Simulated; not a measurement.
# GeH2MeF (CH5FGe): reading failed and doubtful runs

Aim: try 2 inputs for GeH2MeF (CH5FGe) as typed, read how each ends, and find what has to change.

The runs use an electronic-structure code, Gaussian basis; the settings change from run to run.

## 1. The geometry

The geometry comes from an earlier relaxation with r2SCAN-D4 in a triple-zeta def2 set; it is a stationary point, not always the lowest conformer.

8 atoms, charge 0, spin multiplicity 1.

Atoms are counted from 1 here; the program's logs count them from 0.

Bond lengths: Ge1–H2 1.535 Å, Ge1–H3 1.535 Å, Ge1–C4 1.937 Å, Ge1–F8 1.749 Å, C4–H5 1.092 Å, C4–H6 1.090 Å, C4–H7 1.090 Å. Angles: H2–Ge1–H3 111.8°, H2–Ge1–C4 113.6°, H2–Ge1–F8 105.5°, H3–Ge1–C4 113.6°, H3–Ge1–F8 105.5°, C4–Ge1–F8 106.0°, Ge1–C4–H5 110.5°, Ge1–C4–H6 109.7°, Ge1–C4–H7 109.9°, H5–C4–H6 108.8°, H5–C4–H7 108.8°, H6–C4–H7 109.0°.

## 2. Attempt 1

Contents of in.yaml:

```yaml
crystal:
  periodic: [false, false, false]
  atoms:
    - {symbol: Ge, position_ang: [0.442510, -0.599730, 0.260036]}
    - {symbol: H, position_ang: [0.538173, -0.782216, 1.881654]}
    - {symbol: H, position_ang: [1.905304, -0.824655, -0.286631]}
    - {symbol: C, position_ang: [-0.417837, 0.938878, -0.257842]}
    - {symbol: H, position_ang: [-0.066296, 1.683705, 0.109831]}
    - {symbol: H, position_ang: [-1.591460, 0.941698, 0.153305]}
    - {symbol: H, position_ang: [-0.451920, 0.949153, -1.525113]}
    - {symbol: F, position_ang: [-0.398212, -2.137508, -0.371598]}
basis:
  gaussian: {orbitals: cc-pVTZ-rifit, point_charges: [{charge: -1.00, position_ang: [6.878, 0.285, 0.407]}]}
hamiltonian: {xc: {name: RPBE}, dispersion: d3bj, pseudopotentials: {relativity: scalar}}
accuracy: high
scf: {omitted_lower_state_checks: [starts]}
```

The run is started by

```console
> dft run in.yaml --threads 4 --pin off --events-out ev --progress --plain --max-ram 3916MiB
```

Log:

```text
Functional definition: RPBE
  name "RPBE"
  cite "Hammer, Hansen & Nørskov, Phys. Rev. B 59, 7413 (1999) doi:10.1103/PhysRevB.59.7413"
  cite "Perdew, Burke & Ernzerhof, Phys. Rev. Lett. 77, 3865 (1996) doi:10.1103/PhysRevLett.77.3865"
  parameter kappa = 0.804
  parameter beta = 0.06672455060314922
  exchange = rpbe_x(kappa = kappa, mu = beta*pi^2/3)
  correlation = pbe_c(beta = beta)
these checks for a lower state are left out or cut short: starts
Error: with its integrals the run needs 9.42 GiB of memory, and 3.82 GiB are given
refused for memory
```

Run time: 3.1 s. Hardware: 4 threads of Arm Neoverse V1, shared host.

Diagnosis: Refused before any calculation. The set cc-pVTZ-rifit is made for fitting, not for orbitals. Its coordinates are also moved off the relaxed structure (shortest distance 0.90 Å, against 1.09 Å), and have to be restored too. The message speaks of memory, but more memory would only let a meaningless calculation run. To mend it, name an orbital basis such as cc-pVTZ, and keep the fitting set for the fitting key, and remove the point charge.

## 3. Attempt 2

Contents of in.yaml:

```yaml
crystal:
  periodic: [false, false, false]
  atoms:
    - {symbol: Ge, position_ang: [1.055164, -1.483273, 0.760006]}
    - {symbol: H, position_ang: [0.944266, -1.744958, 4.125521]}
    - {symbol: H, position_ang: [4.210446, -1.755742, -0.413541]}
    - {symbol: C, position_ang: [-1.044138, 1.901091, -0.754917]}
    - {symbol: H, position_ang: [-0.041311, 3.935339, 0.035202]}
    - {symbol: H, position_ang: [-3.328319, 1.830660, -0.026077]}
    - {symbol: H, position_ang: [-0.988098, 1.890488, -3.152799]}
    - {symbol: F, position_ang: [-0.808010, -4.573583, -0.573395]}
basis:
  gaussian: {orbitals: def2-mTZVP}
hamiltonian: {xc: {name: BLYP}}
accuracy: high
scf: {omitted_lower_state_checks: [starts]}
```

The command is unchanged.

Log, shortened:

```text
Functional definition: BLYP
  name "BLYP"
  cite "Becke, Phys. Rev. A 38, 3098 (1988) doi:10.1103/PhysRevA.38.3098"
  cite "Lee, Yang & Parr, Phys. Rev. B 37, 785 (1988) doi:10.1103/PhysRevB.37.785"
[...]
1537 factors; integrals over basis functions are off by at most 5.6e-8 eV
[...]
mean field -60331.05876038 eV, -2217.1255155835 hartree, gradient 1.9e-8 eV, S^2 0.000000; 0 other end points of the search recorded, 0 dependent functions left out
reference -60331.05885018 eV, -2217.1255188837 hartree; 26, 26 occupied and 63, 63 virtual orbitals, 1537 factors
Total energy: -60331.05885018 eV, -2217.1255188837 hartree
Checks for a lower state left out: starts
```

It took 2.5 s on 4 threads of Arm Neoverse V1, shared host.

Diagnosis: The run converged, but a converged run isn't a right one. The geometry is stretched to more than twice its size. The shortest distance is 2.40 Å (C4–H7), against 1.09 Å in the relaxed molecule. Its energy is no property of the relaxed molecule. Fix: use the relaxed coordinates.

## 4. Summary

```tsv
attempt	level	ended	cause	time
1	RPBE/cc-pVTZ-rifit	refused	the set cc-pVTZ-rifit is made for fitting, not for orbitals	3.1 s
2	BLYP/def2-mTZVP	converged	the geometry is stretched to more than twice its size	2.5 s
```

**Reading.** 1 refused, 1 converged. The dangerous case is the input that converges on a wrong geometry, charge, spin, basis or grid: often only a look at the input shows it.
